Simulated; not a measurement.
# GaAs(111) (P6_3mc bulk, slab 10 Å thick): what a tunnelling microscope would see

The task: relax GaAs(111) (P6_3mc bulk, slab 10 Å thick) and compute the vacuum tail of its states by energy, as an STM tip samples it.

Computed with an electronic-structure code (DFT PBE, scalar-relativistic, plane waves, PAW, unless a step's input says otherwise).

## Step 1: The system as given

The structure is triclinic, space group P1 (No. 1). The conventional cell has a = 6.917 Å, b = 7.702 Å, c = 29.795 Å, α = 90.00°, β = 90.00°, γ = 116.68°. As (site symmetry 1) is surrounded by 2 Ga at 2.45 Å. Ga (site symmetry 1) has 3 As at 2.45 to 2.46 Å in its first shell of neighbours. As (site symmetry 1) is surrounded by 3 Ga at 2.45 to 2.46 Å. Around As (site symmetry 1) lie 4 Ga at 2.45 to 2.46 Å. Ga (site symmetry 1) has 4 As at 2.45 to 2.46 Å in its first shell of neighbours. Only part of the 22 independent sites is listed.

As a file:

```xyz
22
Lattice="6.9171 0.0000 0.0000 -3.4586 6.8822 0.0000 0.0000 0.0000 29.7952" Properties=species:S:1:pos:R:3 pbc="T T T"
As    2.3057    5.5087   10.0000
Ga   -2.3057    6.3027   10.2407
As    1.1529    1.7780   10.9555
Ga   -1.1529    2.5719   11.1962
As   -1.1529    4.9294   11.9109
Ga    1.1529    5.7233   12.1516
As    4.6114    1.1986   12.8664
Ga    2.3057    1.9926   13.1071
As    2.3057    4.3500   13.8218
Ga   -2.3057    5.1440   14.0625
As    1.1529    0.6193   14.7773
Ga    5.7643    1.4132   15.0180
As   -1.1529    3.7707   15.7327
Ga    1.1529    4.5646   15.9734
As    4.6114    0.0399   16.6882
Ga    2.3057    0.8339   16.9289
As    2.3057    3.1913   17.6436
Ga    4.6114    3.9853   17.8843
As   -2.3057    6.3427   18.5991
Ga    5.7643    0.2545   18.8398
As   -1.1529    2.6120   19.5545
Ga    1.1529    3.4059   19.7952
```

Slab cut from the bulk at the bulk's listed lattice constants, lower half held.

## Step 2: Relaxing the atoms

File input.yaml:

```yaml
crystal:
  lattice:
    - [6.91710155, 0.0, 0.0]
    - [-3.45855078, 6.88215267, 0.0]
    - [0.0, 0.0, 29.7952167969]
  atoms:
    - { symbol: As, position: [0.73355314, 0.80043963, 0.3356243409] }
    - { symbol: Ga, position: [0.12456847, 0.91580359, 0.3437032448] }
    - { symbol: As, position: [0.29584102, 0.2583487, 0.3676915786] }
    - { symbol: Ga, position: [0.02018966, 0.37371267, 0.3757704825] }
    - { symbol: As, position: [0.19146222, 0.71625778, 0.3997588256] }
    - { symbol: Ga, position: [0.58247754, 0.83162174, 0.4078377296] }
    - { symbol: As, position: [0.7537501, 0.17416686, 0.4318260633] }
    - { symbol: Ga, position: [0.47809874, 0.28953082, 0.4399049672] }
    - { symbol: As, position: [0.6493713, 0.63207593, 0.463893301] }
    - { symbol: Ga, position: [0.04038662, 0.7474399, 0.4719722143] }
    - { symbol: As, position: [0.21165917, 0.08998501, 0.495960548] }
    - { symbol: Ga, position: [0.93600782, 0.20534897, 0.504039452] }
    - { symbol: As, position: [0.10728037, 0.54789408, 0.5280277857] }
    - { symbol: Ga, position: [0.49829569, 0.66325805, 0.536106699] }
    - { symbol: As, position: [0.66956825, 0.00580316, 0.5600950328] }
    - { symbol: Ga, position: [0.39391689, 0.12116713, 0.5681739367] }
    - { symbol: As, position: [0.56518945, 0.46371224, 0.5921622704] }
    - { symbol: Ga, position: [0.95620477, 0.5790762, 0.6002411744] }
    - { symbol: As, position: [0.12747733, 0.92162131, 0.6242295175] }
    - { symbol: Ga, position: [0.85182597, 0.03698528, 0.6323084214] }
    - { symbol: As, position: [0.02309853, 0.37953039, 0.6562967552] }
    - { symbol: Ga, position: [0.41411385, 0.49489435, 0.6643756591] }
basis:
  ecutwfc: 420.0
  fft_grid_basis: typed
kpoints:
  mp_grid: { grid: [4, 4, 1] }
hamiltonian:
  xc: pbe
  pseudopotentials: { kind: paw }
scf:
  occupations: { method: gaussian, width: 0.05 }
output:
  forces: true
  eigenvalues: true
efield:
  axis: 3
  dipole_correction: true
  ramp_width: 0.04
relax:
  adjacent_minimum: "off"
  f_tol: 0.04
  max_steps: 40
  constraints: [{ sites: [0, 1, 2, 3, 4, 5, 6, 7, 8, 9] }]
```

Started as:

```console
dft run input.yaml --threads 4 --pin off --max-ram 8847MiB --backend cpu --events-out ev --progress --plain --runs-dir out
```

The program printed:

```text
Warning: RAYON_NUM_THREADS=4 ignored (pool sized by the plan → 4); use --threads N
Engine: dft, aarch64-unknown-linux-gnu
Pseudopotentials: kind: paw
Pseudopotential: As, paw, valence charge 15, recommended cutoff 420 eV (normal), As.paw
Pseudopotential: Ga, paw, valence charge 13, recommended cutoff 420 eV (normal), Ga.paw
Functional definition: PBE
  parameter kappa = 0.804
  parameter beta = 0.06672455060314922
  exchange = pbe_x(kappa = kappa, mu = beta*pi^2/3)
  correlation = pbe_c(beta = beta)
Crystal: 22 atoms, lattice volume = 1418.388 Å³
Basis set: ecut = 420 eV, 27639 PW (Γ), exchange–correlation on 96×108×400 points (8 copies of the dense FFT grid, shifted against one another)
Bands: 185, of which v1, the nominal top of the filled ones, is band 154 counted from 1 (153 counted from 0)
Symmetry: 1 space group operations
Space group: P1 (ITA 1), of the structure as read, at distance tolerance 1.1e-4 Å
k-points: 10 of 16 (time reversal used)
Non-local potential: As, projectors of the file, l = 0: 2, l = 1: 2, l = 2: 3, l = 3: 1
Non-local potential: Ga, projectors of the file, l = 0: 2, l = 1: 2, l = 2: 3, l = 3: 1
PAW form: soft (Blöchl's): semilocal exchange-correlation on the pseudo side does not see the compensation charge
PAW one-centre angular grid: As, 590 points (default); XC on 64 Gauss nodes
PAW one-centre angular grid: Ga, 590 points (default); XC on 64 Gauss nodes
Initial density: superposition of atomic densities (neutral atoms: chi_scale 0, normalization atom), corrected by the library's trained network
Initial wavefunctions: pseudopotential atomic-orbital guess
Functional: x = pbe(κ = 0.804, μ = 0.2195149727645171), c = pbe(β = 0.06672455060314922)
SCF iter   1: F=—  HF=-95030.850094 eV  |F-HF|=—  |Δ(HF+E_count)|=         —  Δρ=1.97e-3  dr2=1.27e0  ethr=1.77e-3  p=0.013 e·Å  D=1.60e-3 V/Å  ΔV_dip=-0.05 eV  dr2_dipole=5.91e-1  V_vac-E_F(+/−)=4.72/4.77 eV  ⟨swp⟩=6.0  Hψ=6524  notcnv=0  defer=144
efield: sawtooth ramp at fractional position 0.9800 (placed from the atoms, in the widest stretch of the axis that holds none; the zero of the levels goes with the place), width 0.0400; the density the first Hamiltonian is built on has a dipole p = 0.013 e·Å; the dipole correction subtracts the counter field D = 1.60e-3 V/Å, which shifts the + side's vacuum level by -0.05 eV against the − side's; the planar-averaged density in the ramp window peaks in size at 6.9e-7 e/Å³
preconditioner: auto → LDOS  [metal: Δε(μ)=0.023 eV  Ē_g=13.895 eV  σ=0.050 eV  W_gap=0.25  n_scr=242 (ndim 8)  ℏωp=13.9 eV  f_vac=0.605  D(μ)=9.96/eV (n_scr^D=44)  β→1.0]
SCF iter   2: F=—  HF=-95030.811993 eV  |F-HF|=—  |Δ(HF+E_count)|=   3.81e-2  Δρ=1.44e-3  dr2=1.90e-1  ethr=4.13e-4  p=-0.059 e·Å  D=-7.57e-3 V/Å  ΔV_dip=0.23 eV  dr2_dipole=6.92e-2  V_vac-E_F(+/−)=4.86/4.63 eV  ⟨swp⟩=2.0  Hψ=2185  notcnv=0  defer=250
SCF iter   3: F=—  HF=-95030.800350 eV  |F-HF|=—  |Δ(HF+E_count)|=   1.16e-2  Δρ=5.46e-4  dr2=1.03e-2  ethr=6.17e-5  p=-0.050 e·Å  D=-6.39e-3 V/Å  ΔV_dip=0.19 eV  dr2_dipole=1.12e-3  V_vac-E_F(+/−)=4.84/4.65 eV  ⟨swp⟩=2.0  Hψ=2590  notcnv=0  defer=250
SCF iter   4: F=—  HF=-95030.797864 eV  |F-HF|=—  |Δ(HF+E_count)|=   2.49e-3  Δρ=2.58e-4  dr2=2.33e-3  ethr=3.33e-6  p=-0.054 e·Å  D=-6.89e-3 V/Å  ΔV_dip=0.21 eV  dr2_dipole=7.41e-5  V_vac-E_F(+/−)=4.85/4.64 eV  ⟨swp⟩=2.0  Hψ=2683  notcnv=0  defer=250
SCF iter   5: F=—  HF=-95030.797644 eV  |F-HF|=—  |Δ(HF+E_count)|=   2.19e-4  Δρ=1.39e-4  dr2=9.59e-4  ethr=7.55e-7  p=-0.057 e·Å  D=-7.22e-3 V/Å  ΔV_dip=0.22 eV  dr2_dipole=1.86e-4  V_vac-E_F(+/−)=4.85/4.64 eV  ⟨swp⟩=2.0  Hψ=2540  notcnv=0  defer=250
SCF iter   6: F=—  HF=-95030.797601 eV  |F-HF|=—  |Δ(HF+E_count)|=   4.33e-5  Δρ=7.57e-5  dr2=3.78e-4  ethr=3.11e-7  p=-0.058 e·Å  D=-7.35e-3 V/Å  ΔV_dip=0.22 eV  dr2_dipole=8.35e-5  V_vac-E_F(+/−)=4.85/4.63 eV  ⟨swp⟩=2.0  Hψ=2148  notcnv=0  defer=250
SCF iter   7: F=—  HF=-95030.797588 eV  |F-HF|=—  |Δ(HF+E_count)|=   1.25e-5  Δρ=4.12e-5  dr2=9.69e-5  ethr=1.23e-7  p=-0.058 e·Å  D=-7.34e-3 V/Å  ΔV_dip=0.22 eV  dr2_dipole=8.11e-7  V_vac-E_F(+/−)=4.85/4.63 eV  ⟨swp⟩=2.0  Hψ=1767  notcnv=0  defer=250
SCF iter   8: F=-95030.797553 eV  HF=-95030.797581 eV  |F-HF|=2.77e-5  |Δ(HF+E_count)|=   7.26e-6  Δρ=2.60e-5  dr2=3.61e-5  ethr=1.30e-8  p=-0.058 e·Å  D=-7.35e-3 V/Å  ΔV_dip=0.22 eV  dr2_dipole=1.23e-6  V_vac-E_F(+/−)=4.85/4.63 eV  ⟨swp⟩=15.0  Hψ=9465  notcnv=0
SCF 1 converged in 8 iterations: F = -95030.797553 eV  dr2 = 3.61e-5
relax step   1: F+E_penalty+E_count = -95030.79755346 eV  Δ(F+E_penalty+E_count) = +0.000e0 eV  max|allowed force component| = 9.130e-1 eV/Å  Δτ_max = 0.0000 Å  (8 SCF iters, dr2 threshold 4.00e-5 eV, accepted)
[... from here on, the SCF cycles and remarks between the steps are left out ...]
relax step   2: F+E_penalty+E_count = -95031.35896661 eV  Δ(F+E_penalty+E_count) = -5.614e-1 eV  max|allowed force component| = 6.274e-1 eV/Å  Δτ_max = 0.1949 Å  (8 SCF iters, dr2 threshold 5.21e-5 eV, accepted)
relax step   3: F+E_penalty+E_count = -95031.66021654 eV  Δ(F+E_penalty+E_count) = -3.012e-1 eV  max|allowed force component| = 2.597e-1 eV/Å  Δτ_max = 0.1949 Å  (9 SCF iters, dr2 threshold 2.46e-5 eV, accepted)
relax step   4: F+E_penalty+E_count = -95031.77906691 eV  Δ(F+E_penalty+E_count) = -1.189e-1 eV  max|allowed force component| = 1.802e-1 eV/Å  Δτ_max = 0.2000 Å  (9 SCF iters, dr2 threshold 1.16e-5 eV, accepted)
relax step   5: F+E_penalty+E_count = -95031.79427645 eV  Δ(F+E_penalty+E_count) = -1.521e-2 eV  max|allowed force component| = 8.327e-2 eV/Å  Δτ_max = 0.0683 Å  (7 SCF iters, dr2 threshold 5.57e-6 eV, accepted)
relax step   6: F+E_penalty+E_count = -95031.79825597 eV  Δ(F+E_penalty+E_count) = -3.980e-3 eV  max|allowed force component| = 5.653e-2 eV/Å  Δτ_max = 0.0637 Å  (9 SCF iters, accepted)
relax step   7: F+E_penalty+E_count = -95031.80102665 eV  Δ(F+E_penalty+E_count) = -2.771e-3 eV  max|allowed force component| = 5.295e-2 eV/Å  Δτ_max = 0.0492 Å  (9 SCF iters, accepted)
relax step   8: F+E_penalty+E_count = -95031.80335591 eV  Δ(F+E_penalty+E_count) = -2.329e-3 eV  max|allowed force component| = 4.526e-2 eV/Å  Δτ_max = 0.1050 Å  (8 SCF iters, accepted)
relax step   9: F+E_penalty+E_count = -95031.80403901 eV  Δ(F+E_penalty+E_count) = -6.831e-4 eV  max|allowed force component| = 2.149e-2 eV/Å  Δτ_max = 0.0128 Å  (8 SCF iters, accepted)
SCF converged after 8 iterations
Free energy (F): -95031.804039 eV
Harris-Foulkes:  -95031.804039 eV  (|F-HF|=9.66e-9)
Internal energy: -95031.792615 eV  (E = F + TS)
E sigma→0 (E₀):  -95031.798327 eV
Entropy (-TS):   -0.011424 eV (-0.519 meV/atom)
Fermi energy:    0.113855 eV
Dipole field:    D = 0.011868 V/Å  (p = 0.093026 e·Å, saw-weighted, corrected)
Work function:   Φ+ = 4.2590 eV   Φ− = 4.6126 eV
Levels:          The Fermi level and band energies are counted from a zero that moves with the ramp; work functions are not
--- Per-component energies (eV) ---
  E_band       = -5992.771143
  E_kinetic    = 2392.997047
  E_local      = -412838.122420  (includes V_loc(G=0)·N_el)
  E_nonlocal   = -2712.543517
  E_hartree    = 205308.469676
  E_xc         = -1623.245621
  E_vxc        = -1497.408931  (∫ρ·V_xc dr)
  E_paw        = -42054.337460  (= ΣΔE_a)
  E_vpaw       = -1954.500721  (= ΣTr[D̂ρ^β])
  E_aug_tail   = -0.001222  (compensation charges beyond the density's cutoff)
  E_efield     = 0.000552  (sawtooth field / dipole correction)
  E_vefield    = -0.165072  (∫n·V_field dr)
  E_ewald      = 156494.990350
  E_smearing   = -0.011424  (= −TS)
  E_closure    = -0.000000  (closes the sum)
  Σ components = -95031.804039   (vs F -95031.804039, Δ=0.00e0)
--- Forces (eV/Å), atoms counted from 1 ---
  atom   1  As    -0.02960244    -0.12204783    -0.72265949
  atom   2  Ga    -1.21050350     0.26288994     1.04570131
  atom   3  As     0.43365244     0.30282449    -0.89726306
  atom   4  Ga     0.40828927    -0.40890586     0.38256437
  atom   5  As     0.35316647    -0.05921898    -0.50422344
  atom   6  Ga     0.71110544     0.07199983    -0.27110912
  atom   7  As    -0.20832954    -0.04330230     0.08668298
  atom   8  Ga    -0.21808362    -0.11862608     0.14275260
  atom   9  As    -0.05830337    -0.03339994     0.28050800
  atom  10  Ga    -0.18079798     0.14516512     0.45623300
  atom  11  As     0.00199102    -0.00269911    -0.00385175
  atom  12  Ga    -0.00039391     0.00490809     0.00366285
  atom  13  As    -0.00580331     0.00080942     0.00023731
  atom  14  Ga     0.00364188    -0.00179246    -0.00117996
  atom  15  As     0.00244991    -0.00685100    -0.01448397
  atom  16  Ga    -0.00081792     0.00029343     0.00661211
  atom  17  As     0.00700341     0.00561519     0.00566591
  atom  18  Ga    -0.00483629    -0.00926642     0.00492414
  atom  19  As    -0.00633122    -0.01326443    -0.01438370
  atom  20  Ga     0.00920372     0.01849966     0.02149244
  atom  21  As     0.00550473     0.00076372    -0.01215390
  atom  22  Ga    -0.01219193     0.00562554     0.00425635
  max |Σ_I F_I| component: 2.00e-5 eV/Å
--- Band table (eV; the first three rows and the last of 10) ---
  k-point 0: bands = ["-35.6255", "-35.6062", "-35.6020", "-35.5789", "-35.5721", "-35.5640", "-35.5615", "-35.5588", "-35.5515", "-35.5408", "-35.4698", "-35.4617", "-35.4549", "-35.4445", "-35.4406", "-35.4198", "-35.4196", "-35.4173", "-35.4062", "-35.4042", "-35.4042", "-35.4029", "-35.3991", "-35.3985", "-35.3915", "-35.3912", "-35.3853", "-35.3844", "-35.3469", "-35.3438", "-35.3394", "-35.3381", "-35.3372", "-35.3355", "-35.3323", "-35.3279", "-35.3231", "-35.3212", "-35.3198", "-35.3171", "-35.1409", "-35.1330", "-35.1090", "-35.0920", "-35.0853", "-35.0678", "-35.0645", "-35.0068", "-34.9957", "-34.9804", "-34.7683", "-34.7644", "-34.7218", "-34.6869", "-34.6753", "-15.4810", "-15.4523", "-15.4048", "-15.3902", "-15.3788", "-15.2125", "-15.2098", "-15.2059", "-15.1967", "-15.1457", "-15.1203", "-15.1079", "-15.1050", "-15.0956", "-15.0952", "-15.0857", "-15.0759", "-15.0728", "-15.0454", "-15.0306", "-15.0037", "-15.0007", "-15.0006", "-14.9926", "-14.9862", "-14.9837", "-14.9824", "-14.9793", "-14.9786", "-14.9770", "-14.9736", "-14.9665", "-14.9626", "-14.9536", "-14.9319", "-14.9297", "-14.9285", "-14.9243", "-14.9203", "-14.9184", "-14.9150", "-14.9063", "-14.9012", "-14.8963", "-14.8939", "-14.8676", "-14.8630", "-14.8498", "-14.7931", "-14.7887", "-14.7768", "-14.7715", "-14.7570", "-14.7050", "-14.6868", "-12.5691", "-12.0005", "-11.2218", "-10.9728", "-10.7982", "-10.7060", "-10.6498", "-10.6202", "-10.3350", "-10.2852", "-9.7272", "-6.7375", "-6.7132", "-6.6109", "-6.5616", "-6.5334", "-6.4298", "-6.1607", "-5.8809", "-5.3179", "-4.0607", "-3.7451", "-3.5550", "-3.3710", "-3.2763", "-3.0511", "-2.9760", "-2.8047", "-2.5365", "-2.3648", "-2.3061", "-2.2327", "-2.0989", "-2.0145", "-1.8185", "-1.6837", "-1.6135", "-1.5520", "-1.2283", "-1.0912", "-0.7380", "-0.6269", "-0.5263", "-0.3157", "0.3793", "0.4149", "0.6867", "1.0538", "1.6840", "1.7414", "2.0018", "2.2090", "2.2573", "2.4141", "2.4898", "2.7183", "2.8552", "3.0091", "3.2966", "3.4089", "3.5357", "3.6662", "3.7832", "3.8420", "3.9550", "4.1292", "4.1847", "4.3828", "4.4327", "4.5091", "4.6977", "4.8043", "4.8873", "5.0554", "5.1305"]
[... 3 lines left out ...]
--- Relaxed structure (9 steps of the walk, 9 accepted, 0 SCFs on fresh bases) ---
  F+E_penalty+E_count = -95031.80403901 eV   max|allowed force component| = 2.149e-2 eV/Å
  atoms:
    - { symbol: As, position: [0.7335531400000002, 0.8004396299999998, 0.33562434089999993] }
    - { symbol: Ga, position: [0.12456846999999999, 0.91580359, 0.34370324479999986] }
    - { symbol: As, position: [0.29584101999999995, 0.2583487, 0.36769157859999996] }
    - { symbol: Ga, position: [0.02018965999999997, 0.37371266999999997, 0.37577048249999995] }
    - { symbol: As, position: [0.19146222, 0.7162577799999998, 0.39975882559999987] }
    - { symbol: Ga, position: [0.58247754, 0.8316217399999999, 0.40783772959999987] }
    - { symbol: As, position: [0.7537501, 0.17416685999999998, 0.4318260632999999] }
    - { symbol: Ga, position: [0.47809874, 0.28953081999999997, 0.4399049671999999] }
    - { symbol: As, position: [0.6493713, 0.63207593, 0.46389330099999987] }
    - { symbol: Ga, position: [0.04038661999999993, 0.7474398999999999, 0.4719722142999999] }
    - { symbol: As, position: [0.21663974574998363, 0.09005126342994983, 0.4988018250432384] }
    - { symbol: Ga, position: [0.9385820523653107, 0.2065866722758409, 0.5059593523756043] }
    - { symbol: As, position: [0.10710917714678991, 0.550868576557141, 0.5309020522351494] }
    - { symbol: Ga, position: [0.5011978680036873, 0.6588535017896512, 0.537080467625751] }
    - { symbol: As, position: [0.6703973812432272, 0.0017328111724517529, 0.5632186847710177] }
    - { symbol: Ga, position: [0.37686148257892216, 0.1013687801127893, 0.5743908455652889] }
    - { symbol: As, position: [0.57335514550203, 0.4572585966002875, 0.5935361945767994] }
    - { symbol: Ga, position: [0.9724116827968021, 0.5952524883847388, 0.6066286462034255] }
    - { symbol: As, position: [0.1586851270879352, 0.9241588614511794, 0.6403035713262109] }
    - { symbol: Ga, position: [0.9240240781899938, 0.07539475281620302, 0.6262122393708697] }
    - { symbol: As, position: [-0.023760003543611602, 0.3672350776407358, 0.6685213283297883] }
    - { symbol: Ga, position: [0.35707204291268463, 0.49775048468161476, 0.6535232219790418] }
```

Run time: 16 min. Hardware: 4 threads of Arm Neoverse V1, shared host; peak memory 5.4 GiB.

Relaxation path:

| step | energy from step 1 (eV/cell) | largest force component (eV/Å) |
| --- | --- | --- |
| 1 | 0.0000 | 0.9130 |
| 2 | -0.5614 | 0.6274 |
| 3 | -0.8627 | 0.2597 |
| 4 | -0.9815 | 0.1802 |
| 5 | -0.9967 | 0.0833 |
| 6 | -1.0007 | 0.0565 |
| 7 | -1.0035 | 0.0529 |
| 8 | -1.0058 | 0.0453 |
| 9 | -1.0065 | 0.0215 |

Step 1 is the start.

A dipole layer in the vacuum cancels the field that periodic copies would set up if the slab's two faces differ.

Atoms 1, 2, 3, 4, 5, 6, 7, 8, 9, 10, counted from 1, stay fixed.

Read from this run: work function 4.26 eV (top face), 4.61 eV (bottom face); dipole along +c 0.093 e·Å per cell.

[end of part 1 of 2]
